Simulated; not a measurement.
**C₂H₇NO₂W: a spread of methods and bases**

How do the results and run time of C₂H₇NO₂W respond when the settings are drawn wide?

The runs use an electronic-structure code, Gaussian basis; the settings change from run to run.

## Step 1: The relaxed structure

An earlier PBE0-D4 in a triple-zeta def2 set relaxation fixed the geometry. W takes a core potential in def2 sets; no spin-orbit term is included.

SMILES `C[N]=[W]([CH3])(=[O])[OH]`, 13 atoms, charge 0, spin multiplicity 1.

Atoms are counted from 1 here; the program's logs count them from 0.

Bond lengths: C1–N2 1.419 Å, C1–H7 1.096 Å, C1–H8 1.095 Å, C1–H9 1.095 Å, N2–W3 1.748 Å, W3–C4 2.121 Å, W3–O5 1.710 Å, W3–O6 1.895 Å, C4–H10 1.095 Å, C4–H11 1.092 Å, C4–H12 1.093 Å, O6–H13 0.958 Å. Angles: N2–C1–H7 111.9°, N2–C1–H8 109.9°, N2–C1–H9 110.6°, H7–C1–H8 108.3°, H7–C1–H9 108.6°, H8–C1–H9 107.5°, C1–N2–W3 154.4°, N2–W3–C4 103.4°, N2–W3–O5 110.3°, N2–W3–O6 112.4°, C4–W3–O5 105.9°, C4–W3–O6 110.3°, O5–W3–O6 113.8°, W3–C4–H10 109.5°, W3–C4–H11 111.2°, W3–C4–H12 110.1°, H10–C4–H11 108.4°, H10–C4–H12 109.3° and more.

## Step 2: B2PLYP/def2-SVPD

Options: atoms shaken by 0.15 Å, the search for lower states set to full.

The input, in.yaml:

```yaml
crystal:
  periodic: [false, false, false]
  atoms:
    - {symbol: C, position_ang: [-1.554896, -1.131468, 1.468722]}
    - {symbol: N, position_ang: [-0.301151, -0.389926, 0.866971]}
    - {symbol: W, position_ang: [0.221137, 1.387043, -0.370627]}
    - {symbol: C, position_ang: [1.069148, -0.004015, -1.646730]}
    - {symbol: O, position_ang: [-1.202058, 1.399181, -1.362075]}
    - {symbol: O, position_ang: [1.203241, 2.222632, 0.411078]}
    - {symbol: H, position_ang: [-2.348240, -0.795609, 1.413175]}
    - {symbol: H, position_ang: [-0.939121, -2.243053, 1.439439]}
    - {symbol: H, position_ang: [-1.330467, -1.008883, 2.414323]}
    - {symbol: H, position_ang: [1.680602, 0.213417, -2.520522]}
    - {symbol: H, position_ang: [0.748632, -1.058162, -2.186974]}
    - {symbol: H, position_ang: [2.040137, -0.871379, -1.165857]}
    - {symbol: H, position_ang: [1.694559, 2.251483, 1.524904]}
basis:
  gaussian: {orbitals: def2-SVPD}
hamiltonian: {xc: {name: B2PLYP}}
scf: {lower_state_search: full}
```

On the command line:

```console
$ dft run in.yaml --threads 4 --pin off --events-out ev --progress --plain --max-ram 11315MiB
```

The program printed:

```text
Functional definition: B2PLYP
  name "B2PLYP"
  cite "Grimme, J. Chem. Phys. 124, 034108 (2006) doi:10.1063/1.2148954"
  cite "Becke, Phys. Rev. A 38, 3098 (1988) doi:10.1103/PhysRevA.38.3098"
  cite "Lee, Yang & Parr, Phys. Rev. B 37, 785 (1988) doi:10.1103/PhysRevB.37.785"
  parameter a = 0.53
  parameter c = 0.27
  exchange = (1 - a)*b88_x + a*exact_x
  correlation = (1 - c)*lyp_c + c*(mp2_os + mp2_ss)
1915 factors; integrals over basis functions are off by at most 1.1e-3 eV
mean field evaluation 1: about -9534.2762 eV, gradient 1.0e2 eV
mean field evaluation 2: about -9534.5139 eV, gradient 1.0e2 eV
mean field evaluation 4: about -9550.8551 eV, gradient 5.5e1 eV
mean field evaluation 8: about -9557.4202 eV, gradient 3.6e0 eV
mean field evaluation 16: about -9557.5050 eV, gradient 8.3e-2 eV
mean field evaluation 32: about -9557.5052 eV, gradient 4.3e-5 eV
mean field evaluation 64: about -9549.3086 eV, gradient 1.4e1 eV
mean field evaluation 96: about -9557.5052 eV, gradient 2.1e-2 eV
mean field evaluation 128: about -9557.5049 eV, gradient 1.4e-1 eV
mean field evaluation 160: about -9557.2001 eV, gradient 7.4e-1 eV
mean field -9557.50515859 eV, -351.2318362687 hartree, gradient 7.1e-6 eV, S^2 0.000000; 4 other end points of the search recorded, 0 dependent functions left out; unrestricted orbitals would lower it
5 core orbitals not correlated: weight in the atoms' cores, before any rotation towards them, 1.000 or more for the frozen orbitals, at most 0.000 for the correlated occupied ones
reference -9557.50537163 eV, -351.2318440976 hartree; 23, 23 occupied and 169, 169 virtual orbitals, 1915 factors
second order -47.45066875 eV of doubles, -0.00000000 eV of singles
Total energy: -9570.31705219 eV, -351.7026646742 hartree
```

It took 21 s on 4 threads of Arm Neoverse V1, shared host; peak memory 0.72 GiB.

## Step 3: CAM-B3LYP/def2-TZVPD

Options: multiplicity 3, restricted open-shell orbitals.

The input, in.yaml:

```yaml
crystal:
  periodic: [false, false, false]
  atoms:
    - {symbol: C, position_ang: [-1.397695, -1.102081, 1.508212]}
    - {symbol: N, position_ang: [-0.436316, -0.308420, 0.829601]}
    - {symbol: W, position_ang: [0.079503, 0.897314, -0.325480]}
    - {symbol: C, position_ang: [1.178504, -0.225976, -1.749950]}
    - {symbol: O, position_ang: [-1.268340, 1.528634, -1.166665]}
    - {symbol: O, position_ang: [1.181956, 2.223556, 0.460487]}
    - {symbol: H, position_ang: [-2.415965, -0.896139, 1.160077]}
    - {symbol: H, position_ang: [-1.186734, -2.164156, 1.345016]}
    - {symbol: H, position_ang: [-1.354653, -0.920442, 2.587144]}
    - {symbol: H, position_ang: [1.539177, 0.439908, -2.540378]}
    - {symbol: H, position_ang: [0.557887, -0.999510, -2.206961]}
    - {symbol: H, position_ang: [2.032416, -0.710914, -1.268965]}
    - {symbol: H, position_ang: [1.490239, 2.238206, 1.367872]}
basis:
  gaussian: {orbitals: def2-TZVPD}
magnetization: {spin_polarized: false, initial_magnetization: 2}
hamiltonian: {xc: {name: CAM-B3LYP}}
output: {forces: true}
```

Same command.

The program printed:

```text
Functional definition: CAM-B3LYP
  name "CAM-B3LYP"
  cite "Yanai, Tew & Handy, Chem. Phys. Lett. 393, 51 (2004) doi:10.1016/j.cplett.2004.06.011"
  cite "Iikura, Tsuneda, Yanai & Hirao, J. Chem. Phys. 115, 3540 (2001) doi:10.1063/1.1383587"
  cite "Becke, Phys. Rev. A 38, 3098 (1988) doi:10.1103/PhysRevA.38.3098"
  cite "Lee, Yang & Parr, Phys. Rev. B 37, 785 (1988) doi:10.1103/PhysRevB.37.785"
  cite "Vosko, Wilk & Nusair, Can. J. Phys. 58, 1200 (1980) doi:10.1139/p80-159"
  parameter alpha = 0.19
  parameter beta = 0.46
  parameter omega = 0.33/bohr
  parameter ac = 0.81
  # Exact exchange under (alpha + beta erf(omega r))/r, Becke's under what is left of 1/r.
  exchange = (1 - alpha - beta)*b88_x + beta*b88_x_sr(omega) + alpha*exact_x + beta*exact_x_lr(omega)
  correlation = (1 - ac)*vwn5_c + ac*lyp_c
1645 factors; their error is unknown
653 factors; integrals over basis functions are off by at most 1.6e-5 eV
mean field evaluation 1: about -9579.7353 eV, gradient 9.6e1 eV
mean field evaluation 2: about -9526.0867 eV, gradient 1.9e2 eV
mean field evaluation 4: about -9595.7911 eV, gradient 1.4e1 eV
mean field evaluation 8: about -9596.2300 eV, gradient 5.4e-1 eV
mean field evaluation 16: about -9596.2361 eV, gradient 4.4e-2 eV
mean field evaluation 32: about -9596.2362 eV, gradient 6.1e-5 eV
mean field -9596.23615386 eV, -352.6551740920 hartree, gradient 1.8e-6 eV, S^2 2.000000; 4 other end points of the search recorded, 0 dependent functions left out
the calculation of the forces begins
reference -9596.23632693 eV, -352.6551804520 hartree; 29, 27 occupied and 268, 270 virtual orbitals, 1645 factors
Total energy: -9596.23632693 eV, -352.6551804520 hartree
Atom 0 at    -1.397695    -1.102081     1.508212 Å, force     1.206912    -0.346236     0.501366 eV/Å
Atom 1 at    -0.436316    -0.308420     0.829601 Å, force    -2.966293    -5.079644     4.727697 eV/Å
Atom 2 at     0.079503     0.897314    -0.325480 Å, force     1.073841     3.617096    -4.594260 eV/Å
Atom 3 at     1.178504    -0.225976    -1.749950 Å, force     0.040092    -0.019166    -0.149379 eV/Å
Atom 4 at    -1.268340     1.528634    -1.166665 Å, force    -0.463108     0.522925    -0.649906 eV/Å
Atom 5 at     1.181956     2.223556     0.460487 Å, force     1.197806     0.912994     0.722098 eV/Å
Atom 6 at    -2.415965    -0.896139     1.160077 Å, force     0.078849     0.213442    -0.195000 eV/Å
Atom 7 at    -1.186734    -2.164156     1.345016 Å, force    -0.199713    -0.004109    -0.129561 eV/Å
Atom 8 at    -1.354653    -0.920442     2.587144 Å, force    -0.177796     0.117806    -0.064039 eV/Å
Atom 9 at     1.539177     0.439908    -2.540378 Å, force     0.108917    -0.141879     0.049464 eV/Å
Atom 10 at     0.557887    -0.999510    -2.206961 Å, force     0.062500    -0.058470    -0.083659 eV/Å
Atom 11 at     2.032416    -0.710914    -1.268965 Å, force     0.068194     0.063230    -0.112671 eV/Å
Atom 12 at     1.490239     2.238206     1.367872 Å, force    -0.030201     0.202011    -0.022151 eV/Å
Dipole moment:     0.001400    -0.704705     0.885999 e Å
```

Run time: 67 s. Hardware: 4 threads of Arm Neoverse V1, shared host; peak memory 2.1 GiB.

Largest force 7.547 eV/Å, dipole 5.44 D.

## Step 4: wB97/def2-mTZVPP

Changes to in.yaml since step 3:

```diff
@@ -17,5 +17,3 @@
 basis:
-  gaussian: {orbitals: def2-TZVPD}
-magnetization: {spin_polarized: false, initial_magnetization: 2}
-hamiltonian: {xc: {name: CAM-B3LYP}}
-output: {forces: true}
+  gaussian: {orbitals: def2-mTZVPP}
+hamiltonian: {xc: {name: wB97}}
```

The command is unchanged.

The program printed:

```text
Functional definition: wB97
  name "wB97"
  cite "Chai & Head-Gordon, J. Chem. Phys. 128, 084106 (2008) doi:10.1063/1.2834918"
  cite "Becke, J. Chem. Phys. 107, 8554 (1997) doi:10.1063/1.475007"
  parameter omega = 0.4/bohr
  parameter cx1 = 1.13116
  parameter cx2 = -2.74915
  parameter cx3 = 12.0900
  parameter cx4 = -5.71642
  parameter css1 = -2.55352
  parameter css2 = 11.8926
  parameter css3 = -26.9452
  parameter css4 = 17.0927
  parameter cos1 = 3.99051
  parameter cos2 = -17.0066
  parameter cos3 = 1.07292
  parameter cos4 = 8.88211
  # The coefficients of nought are those of the uniform gas.
  exchange = spin_sum(e_x_unif_sr(omega)*poly(b97_u_x, 1, cx1, cx2, cx3, cx4)) + exact_x_lr(omega)
  correlation = spin_sum(e_c_pw_same_spin*poly(b97_u_same, 1, css1, css2, css3, css4))
      + integral(e_c_pw_opposite_spin*poly(b97_u_opposite, 1, cos1, cos2, cos3, cos4))
1572 factors; their error is unknown
591 factors; integrals over basis functions are off by at most 2.3e-5 eV
mean field evaluation 1: about -9586.5282 eV, gradient 9.3e1 eV
mean field evaluation 2: about -9543.8255 eV, gradient 1.9e2 eV
mean field evaluation 4: about -9601.7045 eV, gradient 1.1e1 eV
mean field evaluation 8: about -9601.8939 eV, gradient 9.3e-2 eV
mean field evaluation 16: about -9601.8785 eV, gradient 1.3e-3 eV
mean field -9601.87849383 eV, -352.8625262614 hartree, gradient 6.9e-5 eV, S^2 0.000000; 0 other end points of the search recorded, 0 dependent functions left out
reference -9601.87848248 eV, -352.8625258443 hartree; 28, 28 occupied and 153, 153 virtual orbitals, 1572 factors
Total energy: -9601.87848248 eV, -352.8625258443 hartree
```

Run time: 6.5 s. Hardware: 4 threads of Arm Neoverse V1, shared host.

## Step 5: SVWN5/def2-SVP

Set apart from the defaults: unrestricted orbitals, a grid of angular degree 47, high accuracy, the search for lower states set to light.

Changes to in.yaml since step 4:

```diff
@@ -17,3 +17,7 @@
 basis:
-  gaussian: {orbitals: def2-mTZVPP}
-hamiltonian: {xc: {name: wB97}}
+  gaussian: {orbitals: def2-SVP, final_grid: {core_spheres: 20, valence_spheres: 16, degree: 47}}
+magnetization: {spin_polarized: true, initial_magnetization: 0}
+hamiltonian: {xc: {name: SVWN5}}
+accuracy: high
+scf: {lower_state_search: light}
+output: {forces: true}
```

The command is unchanged.

The program printed:

```text
Functional definition: SVWN5
  name "SVWN5"
  cite "Dirac, Proc. Camb. Phil. Soc. 26, 376 (1930) doi:10.1017/S0305004100016108"
  cite "Slater, Phys. Rev. 81, 385 (1951) doi:10.1103/PhysRev.81.385"
  cite "Vosko, Wilk & Nusair, Can. J. Phys. 58, 1200 (1980) doi:10.1139/p80-159"
  exchange = slater_x
  correlation = vwn5_c
3308 factors; integrals over basis functions are off by at most 2.7e-8 eV
mean field evaluation 1: about -9501.7087 eV, gradient 8.5e1 eV
mean field evaluation 2: about -9280.1950 eV, gradient 2.2e2 eV
mean field evaluation 4: about -9529.1514 eV, gradient 2.5e1 eV
mean field evaluation 8: about -9531.4519 eV, gradient 1.9e0 eV
mean field evaluation 16: about -9531.4566 eV, gradient 4.3e-3 eV
mean field -9531.45658214 eV, -350.2745687403 hartree, gradient 1.3e-8 eV, S^2 0.000000; 0 other end points of the search recorded, 0 dependent functions left out
the calculation of the forces begins
reference -9531.45658821 eV, -350.2745689633 hartree; 28, 28 occupied and 109, 109 virtual orbitals, 3308 factors
Total energy: -9531.45658821 eV, -350.2745689633 hartree
Atom 0 at    -1.397695    -1.102081     1.508212 Å, force     0.714984     0.614245    -0.488244 eV/Å
Atom 1 at    -0.436316    -0.308420     0.829601 Å, force    -0.431911    -0.574107     0.466393 eV/Å
Atom 2 at     0.079503     0.897314    -0.325480 Å, force     1.050375     0.237232    -0.326261 eV/Å
Atom 3 at     1.178504    -0.225976    -1.749950 Å, force    -0.491367     0.471756     0.595671 eV/Å
Atom 4 at    -1.268340     1.528634    -1.166665 Å, force    -0.543499     0.122240    -0.275331 eV/Å
Atom 5 at     1.181956     2.223556     0.460487 Å, force    -0.340298    -0.153652    -0.784376 eV/Å
Atom 6 at    -2.415965    -0.896139     1.160077 Å, force    -0.616175     0.089025    -0.183001 eV/Å
Atom 7 at    -1.186734    -2.164156     1.345016 Å, force     0.087303    -0.612900    -0.064855 eV/Å
Atom 8 at    -1.354653    -0.920442     2.587144 Å, force    -0.004142     0.065642     0.623293 eV/Å
Atom 9 at     1.539177     0.439908    -2.540378 Å, force     0.175392     0.390154    -0.421402 eV/Å
Atom 10 at     0.557887    -0.999510    -2.206961 Å, force    -0.361649    -0.452428    -0.260053 eV/Å
Atom 11 at     2.032416    -0.710914    -1.268965 Å, force     0.461660    -0.274761     0.293283 eV/Å
Atom 12 at     1.490239     2.238206     1.367872 Å, force     0.299327     0.077555     0.824883 eV/Å
Dipole moment:     0.333982    -0.343509     0.515770 e Å
```

It took 6.5 s on 4 threads of Arm Neoverse V1, shared host; peak memory 0.58 GiB.

Largest force 1.125 eV/Å, dipole 3.38 D, ⟨S²⟩ 0.000.

## Step 6: PBE-QIDH/def2-SVP

Set apart from the defaults: atoms shaken by 0.08 Å, finite nuclei.

The input, in.yaml:

```yaml
crystal:
  periodic: [false, false, false]
  atoms:
    - {symbol: C, position_ang: [-1.274828, -1.014845, 1.477794]}
    - {symbol: N, position_ang: [-0.526870, -0.286802, 0.881880]}
    - {symbol: W, position_ang: [0.117154, 0.953190, -0.294825]}
    - {symbol: C, position_ang: [1.253022, -0.373843, -1.807787]}
    - {symbol: O, position_ang: [-1.287300, 1.575406, -1.090589]}
    - {symbol: O, position_ang: [1.190763, 2.235041, 0.395105]}
    - {symbol: H, position_ang: [-2.424379, -0.799466, 1.142179]}
    - {symbol: H, position_ang: [-1.186753, -2.167630, 1.403847]}
    - {symbol: H, position_ang: [-1.472918, -0.960078, 2.639743]}
    - {symbol: H, position_ang: [1.427107, 0.444520, -2.562381]}
    - {symbol: H, position_ang: [0.589265, -0.828289, -2.138702]}
    - {symbol: H, position_ang: [1.933089, -0.770374, -1.437248]}
    - {symbol: H, position_ang: [1.391026, 2.285943, 1.287945]}
basis:
  gaussian: {orbitals: def2-SVP, nuclear_model: gaussian}
hamiltonian: {xc: {name: PBE-QIDH}}
```

Launched as before.

The program printed:

```text
Functional definition: PBE-QIDH
  name "PBE-QIDH"
  cite "Brémond, Sancho-García, Pérez-Jiménez & Adamo, J. Chem. Phys. 141, 031101 (2014) doi:10.1063/1.4890314"
  cite "Perdew, Burke & Ernzerhof, Phys. Rev. Lett. 77, 3865 (1996) doi:10.1103/PhysRevLett.77.3865"
  parameter a = 3^(-1/3)
  parameter c = 1/3
  exchange = (1 - a)*pbe_x + a*exact_x
  correlation = (1 - c)*pbe_c + c*(mp2_os + mp2_ss)
1367 factors; integrals over basis functions are off by at most 1.1e-3 eV
mean field evaluation 1: about -9544.2253 eV, gradient 8.8e1 eV
mean field evaluation 2: about -9544.3923 eV, gradient 8.8e1 eV
mean field evaluation 4: about -9559.6081 eV, gradient 2.3e1 eV
mean field evaluation 8: about -9560.6839 eV, gradient 8.4e-1 eV
mean field evaluation 16: about -9560.7185 eV, gradient 5.1e-3 eV
mean field -9560.71847941 eV, -351.3499236305 hartree, gradient 2.5e-6 eV, S^2 0.000000; 0 other end points of the search recorded, 0 dependent functions left out
5 core orbitals not correlated: weight in the atoms' cores, before any rotation towards them, 1.000 or more for the frozen orbitals, at most 0.000 for the correlated occupied ones
reference -9560.71850028 eV, -351.3499243976 hartree; 23, 23 occupied and 109, 109 virtual orbitals, 1367 factors
second order -38.98216053 eV of doubles, -0.00000000 eV of singles
Total energy: -9573.71255379 eV, -351.8274470564 hartree
```

Run time: 4 s. Hardware: 4 threads of Arm Neoverse V1, shared host.

## Step 7: revPBE/ANO-RCC-VTZP

This run has unrestricted orbitals, atoms shaken by 0.03 Å, D4 dispersion.

The input, in.yaml:

```yaml
crystal:
  periodic: [false, false, false]
  atoms:
    - {symbol: C, position_ang: [-1.448775, -1.108569, 1.489633]}
    - {symbol: N, position_ang: [-0.404381, -0.260312, 0.809675]}
    - {symbol: W, position_ang: [0.083333, 0.856835, -0.342440]}
    - {symbol: C, position_ang: [1.194472, -0.223890, -1.715543]}
    - {symbol: O, position_ang: [-1.319641, 1.534663, -1.208900]}
    - {symbol: O, position_ang: [1.202542, 2.237610, 0.443021]}
    - {symbol: H, position_ang: [-2.421865, -0.926969, 1.152306]}
    - {symbol: H, position_ang: [-1.156394, -2.186260, 1.281458]}
    - {symbol: H, position_ang: [-1.328432, -0.915058, 2.616799]}
    - {symbol: H, position_ang: [1.535676, 0.411316, -2.549997]}
    - {symbol: H, position_ang: [0.586095, -1.004759, -2.231222]}
    - {symbol: H, position_ang: [2.058258, -0.697838, -1.293835]}
    - {symbol: H, position_ang: [1.499504, 2.271977, 1.330634]}
basis:
  gaussian: {orbitals: ANO-RCC-VTZP}
magnetization: {spin_polarized: true, initial_magnetization: 0}
hamiltonian: {xc: {name: revPBE}, dispersion: d4}
```

The command is unchanged.

The program printed:

```text
Functional definition: revPBE
  name "revPBE"
  cite "Zhang & Yang, Phys. Rev. Lett. 80, 890 (1998) doi:10.1103/PhysRevLett.80.890"
  cite "Perdew, Burke & Ernzerhof, Phys. Rev. Lett. 77, 3865 (1996) doi:10.1103/PhysRevLett.77.3865"
  parameter kappa = 1.245
  parameter beta = 0.06672455060314922
  exchange = pbe_x(kappa = kappa, mu = beta*pi^2/3)
  correlation = pbe_c(beta = beta)
2482 factors; their error is unknown
mean field evaluation 1: about -447100.5526 eV, gradient 1.0e2 eV
mean field evaluation 2: about -446792.9852 eV, gradient 3.1e2 eV
mean field evaluation 4: about -447123.9364 eV, gradient 5.9e1 eV
mean field evaluation 8: about -447135.3634 eV, gradient 2.5e0 eV
mean field evaluation 16: about -447135.3343 eV, gradient 1.7e-3 eV
mean field -447135.33431458 eV, -16431.9204568456 hartree, gradient 1.6e-5 eV, S^2 0.000000; 0 other end points of the search recorded, 0 dependent functions left out
reference -447135.33441677 eV, -16431.9204606010 hartree; 58, 58 occupied and 294, 294 virtual orbitals, 2482 factors
Total energy: -447136.14328547 eV, -16431.9501859777 hartree
Relativity: scalar
```

Wall time 27 s (4 threads of Arm Neoverse V1, shared host); peak memory 1.4 GiB.

⟨S²⟩ 0.000.

## Step 8: B3LYP5/def2-TZVP

This run has multiplicity 3, atoms shaken by 0.08 Å.

The input, in.yaml:

```yaml
crystal:
  periodic: [false, false, false]
  atoms:
    - {symbol: C, position_ang: [-1.357774, -1.204011, 1.737523]}
    - {symbol: N, position_ang: [-0.377104, -0.410781, 0.794850]}
    - {symbol: W, position_ang: [0.034185, 0.986152, -0.361843]}
    - {symbol: C, position_ang: [1.088849, -0.234304, -1.763667]}
    - {symbol: O, position_ang: [-1.204412, 1.500239, -1.115598]}
    - {symbol: O, position_ang: [1.180946, 2.192870, 0.490363]}
    - {symbol: H, position_ang: [-2.395707, -0.886347, 1.130479]}
    - {symbol: H, position_ang: [-1.114805, -2.209160, 1.374319]}
    - {symbol: H, position_ang: [-1.368819, -0.797037, 2.578918]}
    - {symbol: H, position_ang: [1.374574, 0.494694, -2.511111]}
    - {symbol: H, position_ang: [0.567439, -0.971367, -2.149889]}
    - {symbol: H, position_ang: [2.051702, -0.628991, -1.279269]}
    - {symbol: H, position_ang: [1.489609, 2.260071, 1.240596]}
basis:
  gaussian: {orbitals: def2-TZVP}
magnetization: {spin_polarized: true, initial_magnetization: 2}
hamiltonian: {xc: {name: B3LYP5}}
output: {forces: true}
```

Launched as before.

The program printed:

```text
Functional definition: B3LYP5
  name "B3LYP5"
  cite "Stephens, Devlin, Chabalowski & Frisch, J. Phys. Chem. 98, 11623 (1994) doi:10.1021/j100096a001"
  cite "Becke, Phys. Rev. A 38, 3098 (1988) doi:10.1103/PhysRevA.38.3098"
  cite "Lee, Yang & Parr, Phys. Rev. B 37, 785 (1988) doi:10.1103/PhysRevB.37.785"
  cite "Vosko, Wilk & Nusair, Can. J. Phys. 58, 1200 (1980) doi:10.1139/p80-159"
  parameter a0 = 0.2
  parameter ax = 0.72
  parameter ac = 0.81
  exchange = (1 - a0 - ax)*slater_x + ax*b88_x + a0*exact_x
  correlation = (1 - ac)*vwn5_c + ac*lyp_c
1518 factors; their error is unknown
mean field evaluation 1: about -9570.2663 eV, gradient 8.0e1 eV
mean field evaluation 2: about -9506.9876 eV, gradient 1.5e2 eV
mean field evaluation 4: about -9592.1962 eV, gradient 1.5e1 eV
mean field evaluation 8: about -9592.9485 eV, gradient 3.0e-1 eV
mean field evaluation 16: about -9592.9551 eV, gradient 2.7e-2 eV
mean field evaluation 32: about -9592.9552 eV, gradient 3.2e-5 eV
mean field -9592.95516588 eV, -352.5346000074 hartree, gradient 1.0e-5 eV, S^2 2.009955; 4 other end points of the search recorded, 0 dependent functions left out
the calculation of the forces begins
reference -9592.95547590 eV, -352.5346114006 hartree; 29, 27 occupied and 208, 210 virtual orbitals, 1518 factors
Total energy: -9592.95547590 eV, -352.5346114006 hartree
Atom 0 at    -1.357774    -1.204011     1.737523 Å, force    -0.075503    -0.487473   -12.726063 eV/Å
Atom 1 at    -0.377104    -0.410781     0.794850 Å, force    -2.588762    -3.931999     4.017486 eV/Å
Atom 2 at     0.034185     0.986152    -0.361843 Å, force    11.698412    -3.465269     5.354077 eV/Å
Atom 3 at     1.088849    -0.234304    -1.763667 Å, force     3.579766     3.151123     2.400797 eV/Å
Atom 4 at    -1.204412     1.500239    -1.115598 Å, force   -12.279224     5.149878    -7.882142 eV/Å
Atom 5 at     1.180946     2.192870     0.490363 Å, force    -3.735867     0.377940   -10.616809 eV/Å
Atom 6 at    -2.395707    -0.886347     1.130479 Å, force     2.179053    -0.925061     1.674729 eV/Å
Atom 7 at    -1.114805    -2.209160     1.374319 Å, force    -0.513592    -0.174107     1.567888 eV/Å
Atom 8 at    -1.368819    -0.797037     2.578918 Å, force     0.073547     2.485063     7.676437 eV/Å
Atom 9 at     1.374574     0.494694    -2.511111 Å, force     0.318297    -0.109351    -0.580315 eV/Å
Atom 10 at     0.567439    -0.971367    -2.149889 Å, force    -2.448699    -3.790156    -1.978944 eV/Å
Atom 11 at     2.051702    -0.628991    -1.279269 Å, force    -1.299834     0.489935    -0.583935 eV/Å
Atom 12 at     1.489609     2.260071     1.240596 Å, force     5.092405     1.229478    11.676793 eV/Å
Dipole moment:    -0.099619    -0.345391     0.695689 e Å
```

It took 17 s on 4 threads of Arm Neoverse V1, shared host; peak memory 0.89 GiB.

Largest force 15.473 eV/Å, dipole 3.76 D, ⟨S²⟩ 2.010.

(Part 1 of 2 ends here.)
